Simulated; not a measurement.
# HfCo3B2: one candidate structure, part 2 of 3

Where does HfCo3B2 go from the start given, structure reported for this formula (P6/mmm, No. 191)?

DFT r2SCAN, scalar-relativistic, plane waves, PAW.

### 3 Rough relaxation on the coarse mesh

Input file input.yaml:

```yaml
crystal:
  lattice:
    - [4.8399987207, 0.0, 0.0]
    - [-2.4199993604, 4.1915618464, 0.0]
    - [0.0, 0.0, 3.036]
  atoms:
    - { symbol: Hf, position: [0.0, 0.0, 0.0] }
    - { symbol: Co, position: [0.5, 0.0, 0.5] }
    - { symbol: Co, position: [0.5, 0.5, 0.5] }
    - { symbol: Co, position: [0.0, 0.5, 0.5] }
    - { symbol: B, position: [0.3333333333, 0.6666666667, 0.0] }
    - { symbol: B, position: [0.6666666667, 0.3333333333, 0.0] }
basis:
  ecutwfc: 500
kpoints:
  mp_grid: { grid: [6, 6, 6] }
hamiltonian:
  xc: r2scan
scf:
  occupations: { method: gaussian, width: 0.1 }
  lower_state_search: "off"
output:
  forces: true
  stress: true
  eigenvalues: true
relax:
  adjacent_minimum: "off"
  f_tol: 0.04
  max_steps: 70
  cell: { stress_tol: 0.4 }
```

Started as:

```sh
dft run input.yaml --threads 1 --pin off --max-ram 2560MiB --backend cpu --events-out ev --progress --plain --runs-dir out
```

The program printed:

```text
Warning: RAYON_NUM_THREADS=1 ignored (pool sized by the plan → 1); use --threads N
Engine: dft, aarch64-unknown-linux-gnu
Pseudopotentials: kind: paw
Pseudopotential: Hf, paw, valence charge 26, recommended cutoff 500 eV (meta_gga), Hf.paw
Pseudopotential: Co, paw, valence charge 17, recommended cutoff 500 eV (meta_gga), Co.paw
Pseudopotential: B, paw, valence charge 3, recommended cutoff 500 eV (meta_gga), B.paw
Functional definition: r2SCAN
  parameter k0 = 0.174
  parameter k1 = 0.065
  parameter a1 = 4.9479
  exchange = r2scan_x(k0 = k0, k1 = k1, a1 = a1)
  correlation = r2scan_c
Crystal: 6 atoms, lattice volume = 61.592 Å³
Basis set: ecut = 500 eV, 1553 PW (Γ), exchange–correlation on 144×144×96 points (64 copies of the dense FFT grid, shifted against one another)
Bands: 50, of which v1, the nominal top of the filled ones, is band 42 counted from 1 (41 counted from 0)
Symmetry: 24 space group operations
Space group: P6/mmm (ITA 191), of the structure as read, at distance tolerance 3.9e-5 Å
k-points: 28 of 216
Non-local potential: Hf, projectors of the file, l = 0: 3, l = 1: 2, l = 2: 2, l = 3: 3
Non-local potential: Co, projectors of the file, l = 0: 3, l = 1: 2, l = 2: 3, l = 3: 1
Non-local potential: B, projectors of the file, l = 0: 2, l = 1: 2, l = 2: 1
PAW form: soft (Blöchl's): semilocal exchange-correlation on the pseudo side does not see the compensation charge
PAW frozen core: Hf, regenerated for the run's functional (the file was generated under x = pbe(κ = 0.804, μ = 0.2195149727645171), c = pbe(β = 0.06672455060314922))
PAW frozen core: Co, regenerated for the run's functional (the file was generated under x = pbe(κ = 0.804, μ = 0.2195149727645171), c = pbe(β = 0.06672455060314922))
PAW frozen core: B, regenerated for the run's functional (the file was generated under x = pbe(κ = 0.804, μ = 0.2195149727645171), c = pbe(β = 0.06672455060314922))
PAW one-centre angular grid: Hf, 974 points (default); XC on 160 Gauss nodes
PAW one-centre angular grid: Co, 590 points (default); XC on 160 Gauss nodes
PAW one-centre angular grid: B, 302 points (default); XC on 160 Gauss nodes
Initial density: superposition of atomic densities (neutral atoms: chi_scale 0, normalization atom), corrected by the library's trained network
Initial wavefunctions: pseudopotential atomic-orbital guess
Functional: x = r2scan, c = r2scan; τ floored in thin density (d = 2e-4 eV/Å³)
SCF iter   1: F=-31443.492096 eV  HF=-31443.630032 eV  |F-HF|=1.38e-1  |Δ(HF+E_count)|=         —  Δρ=2.77e-2  dr2=3.93e-1  dr2_τ=2.98e-1  ethr=1.77e-3  ⟨swp⟩=5.6  Hψ=4952  notcnv=0  defer=10
preconditioner: auto → Resta (q_TF=auto, 2.867 Å⁻¹)  ε∞=10.1  [insulator: Δε(μ)=0.099 eV  Ē_g=11.830 eV  σ=0.100 eV  W_gap=0.51  n_scr=26 (ndim 8)  ℏωp=35.7 eV  f_vac=0.000  D(μ)=1.72/eV (n_scr^D=8)  ε∞_Penn≈10.1]
SCF iter   2: F=-31443.578145 eV  HF=-31443.782119 eV  |F-HF|=2.04e-1  |Δ(HF+E_count)|=   1.52e-1  Δρ=2.30e-2  dr2=1.91e-1  dr2_τ=5.95e-3  ethr=4.73e-4  ⟨swp⟩=2.3  Hψ=2679  notcnv=0  defer=74
SCF iter   3: F=-31443.721970 eV  HF=-31443.760421 eV  |F-HF|=3.85e-2  |Δ(HF+E_count)|=   2.17e-2  Δρ=9.41e-3  dr2=5.36e-2  dr2_τ=4.62e-4  ethr=2.30e-4  ⟨swp⟩=2.0  Hψ=2046  notcnv=0  defer=74
SCF iter   4: F=-31443.756785 eV  HF=-31443.757098 eV  |F-HF|=3.14e-4  |Δ(HF+E_count)|=   3.32e-3  Δρ=2.34e-3  dr2=2.61e-3  dr2_τ=3.39e-4  ethr=6.45e-5  ⟨swp⟩=1.6  Hψ=1602  notcnv=0  defer=74
SCF iter   5: F=-31443.757317 eV  HF=-31443.757750 eV  |F-HF|=4.33e-4  |Δ(HF+E_count)|=   6.52e-4  Δρ=2.28e-3  dr2=1.75e-3  dr2_τ=6.96e-5  ethr=3.14e-6  ⟨swp⟩=2.0  Hψ=2393  notcnv=0  defer=74
SCF iter   6: F=-31443.757981 eV  HF=-31443.758020 eV  |F-HF|=3.85e-5  |Δ(HF+E_count)|=   2.69e-4  Δρ=5.31e-4  dr2=1.65e-4  dr2_τ=1.77e-5  ethr=2.11e-6  ⟨swp⟩=2.0  Hψ=1833  notcnv=0  defer=74
SCF iter   7: F=-31443.757982 eV  HF=-31443.758049 eV  |F-HF|=6.70e-5  |Δ(HF+E_count)|=   2.91e-5  Δρ=4.57e-4  dr2=1.04e-4  dr2_τ=1.36e-6  ethr=1.98e-7  ⟨swp⟩=2.1  Hψ=2221  notcnv=0  defer=74
SCF iter   8: F=-31443.758077 eV  HF=-31443.758077 eV  |F-HF|=4.27e-7  |Δ(HF+E_count)|=   2.80e-5  Δρ=5.51e-5  dr2=1.80e-6  dr2_τ=1.36e-7  ethr=1.25e-7  ⟨swp⟩=1.8  Hψ=1560  notcnv=0  defer=74
SCF iter   9: F=-31443.758091 eV  HF=-31443.758091 eV  |F-HF|=1.94e-9  |Δ(HF+E_count)|=   1.43e-5  Δρ=7.57e-6  dr2=1.79e-8  dr2_τ=4.38e-9  ethr=1.20e-10  ⟨swp⟩=9.1  Hψ=7430  notcnv=0
SCF iter  10: F=-31443.758091 eV  HF=-31443.758091 eV  |F-HF|=4.86e-9  |Δ(HF+E_count)|=   7.61e-9  Δρ=3.61e-6  dr2=7.16e-9  dr2_τ=1.07e-10  ethr=2.16e-11  ⟨swp⟩=3.0  Hψ=5080  notcnv=0
SCF 1 converged in 10 iterations: F = -31443.758091 eV  dr2 = 7.16e-9
relax step   1: F+E_penalty+E_count = -31443.75809139 eV  Δ(F+E_penalty+E_count) = +0.000e0 eV  max|allowed force component| = 1.049e-16 eV/Å  Δτ_max = 0.0000 Å  P = -6.200 GPa  Ω = 61.592 Å³  (10 SCF iters, dr2 threshold 1.00e-7 eV, accepted)
Crystal: 6 atoms, lattice volume = 60.480 Å³
Initial density: handed on by an earlier stage of this run
Initial wavefunctions: those handed on with the density
iter 1 solved again at ethr=3.07e-5 eV; its pass at ethr=3.10e-3 eV (dr2=2.54e-2 eV) is discarded
SCF iter   1: F=-31443.766534 eV  HF=-31443.757753 eV  |F-HF|=8.78e-3  |Δ(HF+E_count)|=         —  Δρ=7.77e-3  dr2=2.69e-2  dr2_τ=4.46e-2  ethr=3.07e-5  ⟨swp⟩=1.3  Hψ=6231  notcnv=0
preconditioner: auto → Kerker (q_TF=auto, 2.876 Å⁻¹)  [metal: Δε(μ)=0.094 eV  Ē_g=11.816 eV  σ=0.100 eV  W_gap=0.49  n_scr=26 (ndim 8)  ℏωp=36.0 eV  f_vac=0.000  D(μ)=1.71/eV (n_scr^D=8)]
SCF iter   2: F=-31443.759161 eV  HF=-31443.792744 eV  |F-HF|=3.36e-2  |Δ(HF+E_count)|=   3.50e-2  Δρ=9.65e-3  dr2=3.55e-2  dr2_τ=4.13e-4  ethr=3.07e-5  ⟨swp⟩=2.0  Hψ=2907  notcnv=0
SCF iter   3: F=-31443.786812 eV  HF=-31443.788996 eV  |F-HF|=2.18e-3  |Δ(HF+E_count)|=   3.75e-3  Δρ=2.88e-3  dr2=2.91e-3  dr2_τ=2.17e-4  ethr=3.07e-5  ⟨swp⟩=2.0  Hψ=1943  notcnv=0
SCF iter   4: F=-31443.788418 eV  HF=-31443.789011 eV  |F-HF|=5.93e-4  |Δ(HF+E_count)|=   1.55e-5  Δρ=1.18e-3  dr2=7.70e-4  dr2_τ=2.92e-5  ethr=3.50e-6  ⟨swp⟩=2.0  Hψ=2101  notcnv=0
SCF iter   5: F=-31443.788796 eV  HF=-31443.788965 eV  |F-HF|=1.69e-4  |Δ(HF+E_count)|=   4.62e-5  Δρ=5.77e-4  dr2=1.88e-4  dr2_τ=1.02e-6  ethr=9.28e-7  ⟨swp⟩=1.1  Hψ=1515  notcnv=0
SCF iter   6: F=-31443.788930 eV  HF=-31443.788945 eV  |F-HF|=1.51e-5  |Δ(HF+E_count)|=   2.01e-5  Δρ=9.44e-5  dr2=1.10e-5  dr2_τ=6.10e-7  ethr=2.27e-7  ⟨swp⟩=2.2  Hψ=1967  notcnv=0
SCF iter   7: F=-31443.788938 eV  HF=-31443.788941 eV  |F-HF|=2.88e-6  |Δ(HF+E_count)|=   3.88e-6  Δρ=1.59e-4  dr2=7.05e-6  dr2_τ=2.07e-7  ethr=1.32e-8  ⟨swp⟩=2.0  Hψ=2477  notcnv=0
SCF iter   8: F=-31443.788941 eV  HF=-31443.788942 eV  |F-HF|=5.46e-7  |Δ(HF+E_count)|=   6.90e-7  Δρ=5.05e-5  dr2=7.77e-7  dr2_τ=3.24e-8  ethr=8.49e-9  ⟨swp⟩=2.0  Hψ=1791  notcnv=0
SCF iter   9: F=-31443.788942 eV  HF=-31443.788942 eV  |F-HF|=1.29e-8  |Δ(HF+E_count)|=   5.65e-8  Δρ=9.56e-6  dr2=4.76e-8  dr2_τ=2.47e-9  ethr=7.23e-10  ⟨swp⟩=5.5  Hψ=5815  notcnv=0
SCF 2 converged in 9 iterations: F = -31443.788942 eV  dr2 = 4.76e-8
relax step   2: F+E_penalty+E_count = -31443.78894157 eV  Δ(F+E_penalty+E_count) = -3.085e-2 eV  max|allowed force component| = 1.264e-16 eV/Å  Δτ_max = 0.0000 Å  P = -1.595 GPa  Ω = 60.480 Å³  energy of the carried Pulay correction = +6.018e-4 eV  (9 SCF iters, dr2 threshold 6.00e-7 eV, accepted)
Crystal: 6 atoms, lattice volume = 60.112 Å³
iter 1 solved again at ethr=4.18e-6 eV; its pass at ethr=3.10e-3 eV (dr2=3.47e-3 eV) is discarded
SCF iter   1: F=-31443.788291 eV  HF=-31443.787670 eV  |F-HF|=6.21e-4  |Δ(HF+E_count)|=         —  Δρ=2.68e-3  dr2=3.24e-3  dr2_τ=4.78e-3  ethr=4.18e-6  ⟨swp⟩=2.0  Hψ=5951  notcnv=0
preconditioner: auto → Kerker (q_TF=auto, 2.879 Å⁻¹)  [metal: Δε(μ)=0.092 eV  Ē_g=11.838 eV  σ=0.100 eV  W_gap=0.48  n_scr=26 (ndim 8)  ℏωp=36.2 eV  f_vac=0.000  D(μ)=1.69/eV (n_scr^D=8)]
SCF iter   2: F=-31443.787500 eV  HF=-31443.791453 eV  |F-HF|=3.95e-3  |Δ(HF+E_count)|=   3.78e-3  Δρ=3.34e-3  dr2=4.17e-3  dr2_τ=5.03e-5  ethr=3.90e-6  ⟨swp⟩=2.0  Hψ=2674  notcnv=0
SCF iter   3: F=-31443.790733 eV  HF=-31443.790990 eV  |F-HF|=2.57e-4  |Δ(HF+E_count)|=   4.63e-4  Δρ=1.01e-3  dr2=3.39e-4  dr2_τ=2.71e-5  ethr=3.90e-6  ⟨swp⟩=2.0  Hψ=1662  notcnv=0
SCF iter   4: F=-31443.790925 eV  HF=-31443.791002 eV  |F-HF|=7.74e-5  |Δ(HF+E_count)|=   1.23e-5  Δρ=4.34e-4  dr2=9.89e-5  dr2_τ=3.56e-6  ethr=4.08e-7  ⟨swp⟩=2.0  Hψ=2040  notcnv=0
SCF iter   5: F=-31443.790978 eV  HF=-31443.790997 eV  |F-HF|=1.86e-5  |Δ(HF+E_count)|=   5.69e-6  Δρ=1.97e-4  dr2=2.09e-5  dr2_τ=1.18e-7  ethr=1.19e-7  ⟨swp⟩=1.0  Hψ=1401  notcnv=0
SCF iter   6: F=-31443.790992 eV  HF=-31443.790995 eV  |F-HF|=2.06e-6  |Δ(HF+E_count)|=   2.22e-6  Δρ=3.75e-5  dr2=1.71e-6  dr2_τ=6.13e-8  ethr=2.52e-8  ⟨swp⟩=2.0  Hψ=1618  notcnv=0
SCF iter   7: F=-31443.790994 eV  HF=-31443.790994 eV  |F-HF|=2.09e-7  |Δ(HF+E_count)|=   4.82e-7  Δρ=4.78e-5  dr2=6.17e-7  dr2_τ=2.16e-8  ethr=7.23e-10  ⟨swp⟩=6.2  Hψ=6482  notcnv=0
SCF iter   8: F=-31443.790994 eV  HF=-31443.790994 eV  |F-HF|=8.63e-8  |Δ(HF+E_count)|=   9.30e-8  Δρ=2.07e-5  dr2=1.28e-7  dr2_τ=4.21e-9  ethr=7.23e-10  ⟨swp⟩=5.0  Hψ=5641  notcnv=0
SCF 3 converged in 8 iterations: F = -31443.790994 eV  dr2 = 1.28e-7
relax step   3: F+E_penalty+E_count = -31443.79099408 eV  Δ(F+E_penalty+E_count) = -2.053e-3 eV  max|allowed force component| = 1.110e-16 eV/Å  Δτ_max = 0.0000 Å  P = +0.041 GPa  Ω = 60.112 Å³  energy of the carried Pulay correction = +8.032e-4 eV  (8 SCF iters, dr2 threshold 6.00e-7 eV, accepted)
Initial wavefunctions: pseudopotential atomic-orbital guess (no wavefunctions were taken with the density)
iter 1 solved again at ethr=7.87e-8 eV; its pass at ethr=3.10e-3 eV (dr2=6.53e-5 eV) is discarded
SCF iter   1: F=-31443.790280 eV  HF=-31443.790280 eV  |F-HF|=2.63e-8  |Δ(HF+E_count)|=         —  Δρ=7.07e-5  dr2=1.04e-6  dr2_τ=1.38e-6  ethr=7.87e-8  ⟨swp⟩=4.0  Hψ=9473  notcnv=0
preconditioner: auto → Kerker (q_TF=auto, 2.879 Å⁻¹)  [metal: Δε(μ)=0.091 eV  Ē_g=11.836 eV  σ=0.100 eV  W_gap=0.48  n_scr=26 (ndim 8)  ℏωp=36.2 eV  f_vac=0.000  D(μ)=1.68/eV (n_scr^D=8)]
SCF iter   2: F=-31443.790276 eV  HF=-31443.790279 eV  |F-HF|=2.86e-6  |Δ(HF+E_count)|=   6.73e-7  Δρ=1.08e-4  dr2=4.74e-6  dr2_τ=2.39e-7  ethr=1.26e-9  ⟨swp⟩=2.0  Hψ=2562  notcnv=0
SCF iter   3: F=-31443.790278 eV  HF=-31443.790279 eV  |F-HF|=6.25e-7  |Δ(HF+E_count)|=   1.39e-7  Δρ=3.64e-5  dr2=2.53e-7  dr2_τ=9.80e-8  ethr=1.26e-9  ⟨swp⟩=2.0  Hψ=2569  notcnv=0
SCF iter   4: F=-31443.790279 eV  HF=-31443.790279 eV  |F-HF|=1.45e-8  |Δ(HF+E_count)|=   2.07e-7  Δρ=1.60e-5  dr2=5.90e-8  dr2_τ=4.46e-9  ethr=3.04e-10  ⟨swp⟩=2.0  Hψ=2462  notcnv=0
SCF iter   5: F=-31443.790279 eV  HF=-31443.790279 eV  |F-HF|=4.28e-8  |Δ(HF+E_count)|=   5.29e-8  Δρ=1.16e-5  dr2=5.62e-8  dr2_τ=1.73e-9  ethr=7.11e-11  ⟨swp⟩=2.0  Hψ=2569  notcnv=0
SCF iter   6: F=-31443.790279 eV  HF=-31443.790279 eV  |F-HF|=3.41e-9  |Δ(HF+E_count)|=   2.35e-9  Δρ=3.35e-6  dr2=4.59e-9  dr2_τ=4.46e-10  ethr=6.77e-11  ⟨swp⟩=2.0  Hψ=1609  notcnv=0
SCF iter   7: F=-31443.790279 eV  HF=-31443.790279 eV  |F-HF|=1.02e-10  |Δ(HF+E_count)|=  5.82e-11  Δρ=4.00e-7  dr2=1.45e-10  dr2_τ=3.49e-12  ethr=4.63e-12  ⟨swp⟩=4.6  Hψ=5183  notcnv=0
SCF 4 converged in 7 iterations: F = -31443.790279 eV  dr2 = 1.45e-10
relax step   4: F+E_penalty+E_count = -31443.79027888 eV  Δ(F+E_penalty+E_count) = +7.152e-4 eV  max|allowed force component| = 1.079e-16 eV/Å  Δτ_max = 0.0000 Å  P = +0.029 GPa  Ω = 60.112 Å³  stress off target by 7.97e-2 GPa  SCF on the basis re-selected at this cell (its energy is not comparable with the rows above)  (7 SCF iters)
basis re-selected at this cell: Δ(F+E_penalty+E_count) = +7.152e-4 eV, ΔP = -0.012 GPa vs the last step (what re-selecting the basis moved, of the pressure what is left beyond the Pulay correction that the steps carried, after the strain that the cell walked since its last selection, with what the two solves' SCF thresholds leave and, on support functions, any second-order correction that the steps lacked; it is no measure of the basis error at this ecutwfc). This SCF's stress stands 7.97e-2 GPa from its target on what of the cell is left free (relax.cell.stress_tol is 4.00e-1 GPa) and its largest allowed force component is 1.08e-16 eV/Å (relax.f_tol is 4.00e-2 eV/Å): within both
SCF converged after 7 iterations
Free energy (F): -31443.790279 eV
Harris-Foulkes:  -31443.790279 eV  (|F-HF|=1.02e-10)
Internal energy: -31443.781869 eV  (E = F + TS)
E sigma→0 (E₀):  -31443.786074 eV
Entropy (-TS):   -0.008410 eV (-1.402 meV/atom)
Fermi energy:    20.137441 eV
--- Per-component energies (eV) ---
  E_band       = -629.747943
  E_kinetic    = 1897.175649
  E_local      = -13737.923420  (includes V_loc(G=0)·N_el)
  E_nonlocal   = 136.175244
  E_hartree    = 6095.989652
  E_xc         = -825.501254
  E_vxc        = -1076.058122  (∫ρ·V_xc dr)
  E_paw        = -11681.165870  (= ΣΔE_a)
  E_vpaw       = -104.614094  (= ΣTr[D̂ρ^β])
  E_aug_tail   = 0.000105  (compensation charges beyond the density's cutoff)
  E_vtau       = 63.517927  (kinetic-family band-sum trace: ∫τ·v_τ [+ j·A + Jᵃ·Aᵃ] dr)
  E_ewald      = -13327.930993
  E_core_change = -0.600981  (= ΣΔE_core)
  E_smearing   = -0.008410  (= −TS)
  E_closure    = 0.000000  (closes the sum)
  Σ components = -31443.790279   (vs F -31443.790279, Δ=0.00e0)
--- Forces (eV/Å), atoms counted from 1 ---
  atom   1  Hf     0.00000000     0.00000000     0.00000000
  atom   2  Co     0.00000000     0.00000000     0.00000000
  atom   3  Co    -0.00000000    -0.00000000     0.00000000
  atom   4  Co     0.00000000     0.00000000     0.00000000
  atom   5  B      0.00000000     0.00000000     0.00000000
  atom   6  B     -0.00000000    -0.00000000     0.00000000
  max |Σ_I F_I| component: 1.85e-17 eV/Å
--- Stress (GPa, compression-positive) ---
        0.079716      -0.000000       0.000000
       -0.000000       0.079716       0.000000
        0.000000       0.000000      -0.072676
  P = ⅓ Tr σ = 0.0289 GPa (0.289 kbar)
--- Band table (eV; the first three rows and the last of 28) ---
  k-point 0: bands = ["-78.4529", "-78.4064", "-78.4064", "-43.7540", "-40.6411", "-40.3576", "-40.3576", "-40.2808", "-40.2340", "-40.2340", "-40.1125", "-40.1125", "-40.0200", "-11.7671", "-11.7671", "-11.4673", "7.6625", "7.8072", "7.8072", "7.8389", "7.8487", "7.8527", "7.8604", "7.8604", "13.5244", "13.5244", "13.8037", "14.7361", "14.9719", "15.7826", "17.1492", "17.1492", "17.5931", "17.5931", "18.8192", "18.8192", "19.0666", "19.0666", "19.3220", "19.3220", "19.4352", "20.7733", "20.7884", "20.9152", "21.7964", "21.7964", "25.0565", "25.0565", "27.0980", "27.0980"]
  k-point 1: bands = ["-78.4526", "-78.4061", "-78.4061", "-43.7449", "-40.6405", "-40.3569", "-40.3569", "-40.2869", "-40.2397", "-40.2397", "-40.1120", "-40.1120", "-40.0197", "-11.7493", "-11.7493", "-11.6363", "7.8182", "7.8182", "7.8295", "7.8388", "7.8525", "7.8549", "7.8549", "8.1313", "13.1896", "13.9898", "13.9898", "15.0853", "15.4432", "15.7728", "16.9230", "16.9230", "17.2239", "17.2239", "18.8309", "18.8309", "19.1231", "19.1231", "19.3458", "19.5075", "19.5075", "19.8963", "20.7905", "21.4823", "21.4823", "21.9286", "24.4340", "24.4340", "26.9533", "26.9533"]
  k-point 2: bands = ["-78.4519", "-78.4054", "-78.4054", "-43.7266", "-40.6394", "-40.3556", "-40.3556", "-40.2989", "-40.2512", "-40.2512", "-40.1110", "-40.1110", "-40.0190", "-11.9616", "-11.7136", "-11.7136", "7.7991", "7.8385", "7.8415", "7.8415", "7.8443", "7.8443", "7.8520", "9.4272", "12.5447", "13.7375", "15.2504", "15.2504", "16.1435", "16.1466", "16.1466", "16.8636", "17.2934", "17.2934", "18.5996", "18.5996", "19.0958", "19.1493", "19.1493", "19.1733", "19.2452", "19.2452", "20.5070", "20.5070", "20.7947", "24.2990", "25.0746", "25.0746", "25.2992", "26.6324"]
  k-point 27: bands = ["-78.4284", "-78.4284", "-78.4052", "-43.7168", "-40.4826", "-40.4826", "-40.3143", "-40.2816", "-40.2816", "-40.2567", "-40.1523", "-40.0800", "-40.0800", "-12.1101", "-11.6976", "-11.6976", "7.7895", "7.8424", "7.8424", "7.8498", "7.8502", "7.8504", "7.8504", "11.8596", "11.8596", "13.8430", "13.8430", "14.2622", "16.2803", "16.2803", "16.4280", "16.4280", "17.4480", "17.5705", "18.3107", "18.8730", "18.8730", "18.9011", "18.9011", "19.2397", "19.2397", "19.5934", "19.9543", "20.8015", "23.2995", "23.2995", "23.4297", "23.4297", "26.2348", "26.5254"]
--- Relaxed structure (3 steps of the walk, 3 accepted, 1 SCFs on fresh bases) ---
  F+E_penalty+E_count = -31443.79027888 eV   max|allowed force component| = 1.079e-16 eV/Å   (the final SCF, on the basis selected at the relaxed cell)
  cell:  # Å, volume = 60.1120 Å³
    - [4.784003159897671, 2.8533567594008526e-11, 0.0]
    - [-2.3920015799735466, 4.1430682682421445, 0.0]
    - [0.0, 0.0, 3.0328263771810824]
  atoms:
    - { symbol: Hf, position: [3.769075526248709e-36, -8.834578998891663e-36, 0.0] }
    - { symbol: Co, position: [0.5, 0.0, 0.5] }
    - { symbol: Co, position: [0.5, 0.5000000000000001, 0.5] }
    - { symbol: Co, position: [0.0, 0.5000000000000001, 0.5] }
    - { symbol: B, position: [0.3333333333333333, 0.6666666666666669, 0.0] }
    - { symbol: B, position: [0.6666666666666667, 0.33333333333333337, 0.0] }
```

Run time: 63 s. Hardware: 1 thread of Arm Neoverse V2, shared host; peak memory 0.56 GiB.

The steps of the relaxation:

```
step  E - E(step 1) (eV/cell)  largest force component (eV/Å)  pressure (GPa)  volume (Å³)
   1                   0.0000                          0.0000           -6.20        61.59
   2                  -0.0309                          0.0000           -1.59        60.48
   3                  -0.0329                          0.0000            0.04        60.11
   4                  -0.0322                          0.0000            0.03        60.11
```

Step 1 is the start. Step 4 repeats the geometry before it on a plane-wave basis chosen anew for that cell, so its energy need not be comparable with the rows above.

|  | before | after | change |
| --- | --- | --- | --- |
| a (Å) | 4.840 | 4.784 | -1.2 % |
| b (Å) | 4.840 | 4.784 | -1.2 % |
| c (Å) | 3.036 | 3.033 | -0.1 % |
| volume (Å³/atom) | 10.27 | 10.02 | -2.4 % |
| shortest distance (Å) | 2.063 | 2.051 | -0.6 % |
| space group (0.01 Å) | P6/mmm | P6/mmm | same |

The run keeps the 24 symmetry operations of the start, so it could not have lowered the symmetry.

(Part 2 of 3 ends here.)
